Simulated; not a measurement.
# TiAu: densities and their differences

Aim: see in TiAu how the density differs from that of free atoms, which states sit where, how expansion changes the bonding charge, how the density follows a moved atom and how the functional moves the density. The geometry is as listed and is not relaxed.

Program: an electronic-structure code. Level of theory: DFT PBE, scalar-relativistic, plane waves, PAW. These are calculated values, not measurements.

## Step 1: The structure to begin with

Symmetry: P4/nmm, No. 129, tetragonal system. Conventional cell: a = 3.322 Å, b = 3.322 Å, c = 6.103 Å, α = 90.00°, β = 90.00°, γ = 90.00°. Around Ti (site symmetry 4mm) lie 6 Au at 2.72 to 3.08 Å and 4 Ti at 2.87 Å. Au (site symmetry 4mm) is surrounded by 6 Ti at 2.72 to 3.08 Å and 4 Au at 2.90 Å.

Structure file:

```cif
data_structure
_symmetry_space_group_name_H-M 'P 1'
_symmetry_Int_Tables_number 1
_cell_length_a 3.3223
_cell_length_b 3.3223
_cell_length_c 6.1029
_cell_angle_alpha 90.000
_cell_angle_beta 90.000
_cell_angle_gamma 90.000
_cell_volume 67.36
loop_
_atom_site_label
_atom_site_type_symbol
_atom_site_fract_x
_atom_site_fract_y
_atom_site_fract_z
_atom_site_occupancy
Ti1 Ti 0.00000 0.50000 0.86450 1
Ti2 Ti 0.50000 0.00000 0.13550 1
Au1 Au 0.00000 0.50000 0.36034 1
Au2 Au 0.50000 0.00000 0.63966 1
```

The structure comes from the Materials Project (structure only).

## Step 2: Self-consistent density

input.yaml reads:

```yaml
crystal:
  lattice:
    - [3.32226218, 0.0, 0.0]
    - [0.0, 3.32226218, 0.0]
    - [0.0, 0.0, 6.10292196]
  atoms:
    - { symbol: Ti, position: [0.0, 0.5, 0.86449885] }
    - { symbol: Ti, position: [0.5, 0.0, 0.13550115] }
    - { symbol: Au, position: [0.0, 0.5, 0.36034485] }
    - { symbol: Au, position: [0.5, 0.0, 0.63965515] }
basis:
  ecutwfc: 420
  fft_grid_basis: typed
kpoints:
  mp_grid: { grid: [10, 10, 6] }
hamiltonian:
  xc: pbe
  pseudopotentials: { kind: paw }
scf:
  occupations: { method: gaussian, width: 0.05 }
output:
  forces: true
  stress: true
  eigenvalues: true
  bader: true
  write_density: true
  volumetric_format: npy
  elf: true
```

Launch:

```
$ dft run input.yaml --threads 1 --pin off --max-ram 2560MiB --backend cpu --events-out ev --progress --plain --runs-dir out
```

Output (excerpt; [...] marks lines left out):

```text
Warning: RAYON_NUM_THREADS=1 ignored (pool sized by the plan → 1); use --threads N
[...]
Pseudopotentials: kind: paw
Pseudopotential: Ti, paw, valence charge 12, recommended cutoff 420 eV (normal), Ti.paw
Pseudopotential: Au, paw, valence charge 19, recommended cutoff 420 eV (normal), Au.paw
Functional definition: PBE
[...]
Crystal: 4 atoms, lattice volume = 67.361 Å³
Basis set: ecut = 420 eV, 1341 PW (Γ), exchange–correlation on 48×48×90 points (8 copies of the dense FFT grid, shifted against one another)
Bands: 38, of which v1, the nominal top of the filled ones, is band 31 counted from 1 (30 counted from 0)
Symmetry: 16 space group operations
Space group: P4/nmm (ITA 129), of the structure as read, at distance tolerance 4.1e-5 Å
k-points: 84 of 600
[...]
SCF iter   1: F=—  HF=-31299.761226 eV  |F-HF|=—  |Δ(HF+E_count)|=         —  Δρ=5.92e-3  dr2=5.11e-2  ethr=1.77e-3  ⟨swp⟩=3.7  Hψ=9648  notcnv=0
[...]
SCF iter   7: F=-31299.757315 eV  HF=-31299.757315 eV  |F-HF|=7.95e-9  |Δ(HF+E_count)|=   4.75e-9  Δρ=3.81e-6  dr2=1.26e-8  ethr=1.61e-10  ⟨swp⟩=7.5  Hψ=10937  notcnv=0
[...]
SCF converged after 7 iterations
Free energy (F): -31299.757315 eV
[...]
E sigma→0 (E₀):  -31299.755906 eV
Entropy (-TS):   -0.002816 eV (-0.704 meV/atom)
Fermi energy:    17.565798 eV
[...]
--- Forces (eV/Å), atoms counted from 1 ---
  atom   1  Ti     0.00000000     0.00000000     0.10688781
  atom   2  Ti    -0.00000000     0.00000000    -0.10688781
  atom   3  Au    -0.00000000     0.00000000    -0.03394337
  atom   4  Au     0.00000000     0.00000000     0.03394337
[...]
--- Stress (GPa, compression-positive) ---
        3.130957      -0.000000       0.000000
       -0.000000       3.130957       0.000000
        0.000000       0.000000       2.156596
  P = ⅓ Tr σ = 2.8062 GPa (28.062 kbar)
--- Band table (eV; the first three rows and the last of 84) ---
[...]
--- Bader charges: 4 sites ---
  site symbol  charge [e]  shift [e]
     0     Ti      0.9579     0.0017
     1     Ti      0.9579     0.0017
     2     Au     -0.9579     0.0017
     3     Au     -0.9579     0.0017
  estimated error of the sums over rays = 5.6e-4 e
```

It took 67 s on 1 thread of Arm Neoverse N1, shared host; peak memory 0.42 GiB.

## Step 3: Density, ELF and deformation density

Density in a lattice plane of the grid's cell (edges 3.32 and 6.10 Å, at 0.000 of the third edge), which holds Ti and Au.

Ten even steps from '0' (0.13 e/Å³) to '9' (14.80 e/Å³):
```
00000000000000
00000000000000
00000000000000
00000000000000
00000122210000
00001356531000
00002589852000
00001478741000
00000234320000
00000001000000
00000000000000
00000000000000
00000000000000
00000000000000
00000011100000
00000244420000
00001366631000
00000356530000
00000123210000
00000000000000
```
Columns run along the first of these edges and rows up along the second, over one cell in 14 and 20 even steps from the bottom left corner. Atoms in the plane (fractional): Ti at (0.50, 0.14), Au at (0.50, 0.64).

ELF in the same plane.

Ten even steps from '0' (0.02) to '9' (0.79):
```
88753111113578
66655433345566
34454443444544
33444344434443
23444566654443
23345678765433
22346789876432
12346788876432
12234667664322
12223455543222
12222334332222
12222333332222
22222111112222
22211011101122
22101456541012
32114775774112
32116720276112
64225741475224
87413677763147
99631233321369
```
Columns run along the first of these edges and rows up along the second, over one cell in 14 and 20 even steps from the bottom left corner. Atoms in the plane (fractional): Ti at (0.50, 0.14), Au at (0.50, 0.64).

Both are smooth fields of the valence electrons: close to the nuclei they are not physical.

Maxima of ELF outside the ion cores: 0.78 between the atoms, 1.9 Å from Ti.

The reference for the deformation density is the superposition of neutral spherical atoms (taken from a run stopped after its first cycle, not shown).

Deformation density: the crystal less neutral atoms. These are valence pseudo-densities (PAW): inside the atomic spheres they are not the true ones.

Deformation density in a lattice plane of the grid's cell (edges 3.32 and 6.10 Å, at 0.000 of the third edge), which holds Ti and Au.

Ten even steps from ' ' (-182.91 × 10⁻³ e/Å³) to '@' (64.73 × 10⁻³ e/Å³):
```
@@@@@@%%%%####**####%%%%@@@@
%%%%%%%%%%%%%%%%%%%%%%%%%%%%
%%%%%%%%@@%%%%%%%%%%@@%%%%%%
##%%%%%%%%##++++++##%%%%%%%%
%%%%%%%%**--..::..--**%%%%%%
%%%%%%##==..==%%==..==##%%%%
%%%%##**==++##@@##++==**##%%
%%####++====******====++####
%%%%##**==::::::::::==**##%%
%%%%%%##**++++++++++**##%%%%
%%%%%%%%%%%%%%%%%%%%%%%%%%%%
%%%%%%%%%%%%%%%%%%%%%%%%%%%%
%%%%%%%%##############%%%%%%
%%%%%%####**++++++**####%%%%
%%%%####****==--==****####%%
######****##**==**##****####
%%####**==++--  --++==**####
%%%%##**++++--..--++++**##%%
@@@@%%%%##**==::==**##%%%%@@
@@@@@@%%##**==--==**##%%@@@@
```
Columns run along the first of these edges and rows up along the second, over one cell in 14 and 20 even steps from the bottom left corner. Atoms in the plane (fractional): Ti at (0.50, 0.14), Au at (0.50, 0.64).

- Au–Ti (2.72 Å): Δρ is +0.05 e/Å³ at the midpoint.
- Ti–Ti (2.87 Å): Δρ is +0.01 e/Å³ at the midpoint.
- Au–Au (2.90 Å): Δρ is +0.03 e/Å³ at the midpoint.
- Outside the cores the largest gain is 0.06 e/Å³, 1.3 Å from a Au nucleus, and the largest loss 0.08 e/Å³, at the edge of the Au core regions.
- In all about 0.26 e an atom is rearranged against the free atoms.
- Bader charges: Ti +0.96 and Au −0.96 e.

Does the calculation give a gap?

It is metallic at this level of theory.

## Step 4: Densities by energy window

The windows are set from the levels of the base run, in eV from its Fermi level.

Changes to input.yaml since step 2:

```diff
@@ -20,9 +20,26 @@
   occupations: { method: gaussian, width: 0.05 }
+  n_extra_bands: 6
 output:
   forces: true
-  stress: true
+  stress: false
   eigenvalues: true
-  bader: true
-  write_density: true
+  bader: false
+  write_density: false
   volumetric_format: npy
-  elf: true
+  band_densities:
+    - { e_range: [-0.25, 0.25] }
+    - { e_range: [-1.2, 0.0] }
+    - { e_range: [0.0, 1.2] }
+    - { e_range: [-8.84, -5.88] }
+    - { e_range: [-5.88, -2.94] }
+  dos:
+    e_range: [-30, 8]
+    de: 0.02
+    method: { smearing: { sigma: 0.03, scheme: gaussian } }
+    projected: { site_lists: { Au: [Au], Ti: [Ti] } }
+checkpoint:
+  read: start.run
+  write: ck
+  compress: false
+  write_wavefunctions: false
+  write_every: 100000
```

Launch:

```
$ dft run input.yaml --threads 1 --pin off --max-ram 2560MiB --backend cpu --events-out ev --progress --plain --runs-dir out
```

Output (excerpt; [...] marks lines left out):

```text
Warning: RAYON_NUM_THREADS=1 ignored (pool sized by the plan → 1); use --threads N
scf.n_extra_bands = 6 over 31 filled bands (N_el = 62.0): the run solves 37 bands
[...]
Pseudopotentials: kind: paw
Pseudopotential: Ti, paw, valence charge 12, recommended cutoff 420 eV (normal), Ti.paw
Pseudopotential: Au, paw, valence charge 19, recommended cutoff 420 eV (normal), Au.paw
Functional definition: PBE
[...]
Crystal: 4 atoms, lattice volume = 67.361 Å³
Basis set: ecut = 420 eV, 1341 PW (Γ), exchange–correlation on 48×48×90 points (8 copies of the dense FFT grid, shifted against one another)
Bands: 37, of which v1, the nominal top of the filled ones, is band 31 counted from 1 (30 counted from 0)
Symmetry: 16 space group operations
Space group: P4/nmm (ITA 129), of the structure as read, at distance tolerance 4.1e-5 Å
k-points: 84 of 600
[...]
SCF converged after 2 iterations
Free energy (F): -31299.757315 eV
[...]
E sigma→0 (E₀):  -31299.755906 eV
Entropy (-TS):   -0.002816 eV (-0.704 meV/atom)
Fermi energy:    17.565800 eV
[...]
--- Forces (eV/Å), atoms counted from 1 ---
  atom   1  Ti     0.00000000     0.00000000     0.10687613
  atom   2  Ti    -0.00000000     0.00000000    -0.10687613
  atom   3  Au    -0.00000000     0.00000000    -0.03394654
  atom   4  Au     0.00000000     0.00000000     0.03394654
[...]
--- Band table (eV; the first three rows and the last of 84) ---
[...]
--- Band densities, each state counted as filled ---
  window                                       electrons  max residual (eV)  cut levels
  e_range: [-0.25, 0.25]                        1.020000             1.5e-4           0
  e_range: [-1.2, 0]                            4.926667             2.4e-6           0
  e_range: [0, 1.2]                             4.226667             1.6e-4           0
  e_range: [-8.84, -5.88]                       5.860000             2.3e-6           0
  e_range: [-5.88, -2.94]                      16.393333             2.4e-6           0
```

Wall time 24 s (1 thread of Arm Neoverse N1, shared host); peak memory 0.42 GiB.

| window (eV from the Fermi level) | what it holds | electrons a cell | main Löwdin character |
| --- | --- | --- | --- |
| −8.8 to −5.9 eV | the lower third of the occupied valence band | 5.86 | Au 5d (70 %) and Au 6s (20 %) |
| −5.9 to −2.9 eV | the middle third of the occupied valence band | 16.39 | Au 5d (85 %) |
| −1.2 to 0.0 eV | the filled states just under the Fermi level | 4.93 | Ti 3d (80 %) |
| −0.25 to +0.25 eV | the states at the Fermi level | 1.02 | Ti 3d (85 %) |
| 0.0 to +1.2 eV | the empty states just over the Fermi level | 4.23 | Ti 3d (90 %) |

Density of the states at the Fermi level, scaled to one electron a cell, in a lattice plane of the grid's cell (edges 3.32 and 6.10 Å, at 0.000 of the third edge), which holds Ti and Au.

Ten even steps from '0' (5.74 × 10⁻³ per Å³) to '9' (209.08 × 10⁻³ per Å³):
```
00000000000000
00000000000000
00000000000000
00000000000000
00000000000000
00000000000000
00000111110000
00000011100000
00000000000000
00000000000000
00000000000000
00000000000000
00000000000000
00000000000000
00000111110000
00000245420000
00000379730000
00001378731000
00000234320000
00000000000000
```
Columns run along the first of these edges and rows up along the second, over one cell in 14 and 20 even steps from the bottom left corner. Atoms in the plane (fractional): Ti at (0.50, 0.14), Au at (0.50, 0.64).

Löwdin projections on the PAW files' atomic orbitals give Ti 3d (85 %). In space (atomic cells sized by Bader volumes) the density divides as Ti about 65 % and Au about 35 %. 

(Part 1 of 2 ends here.)
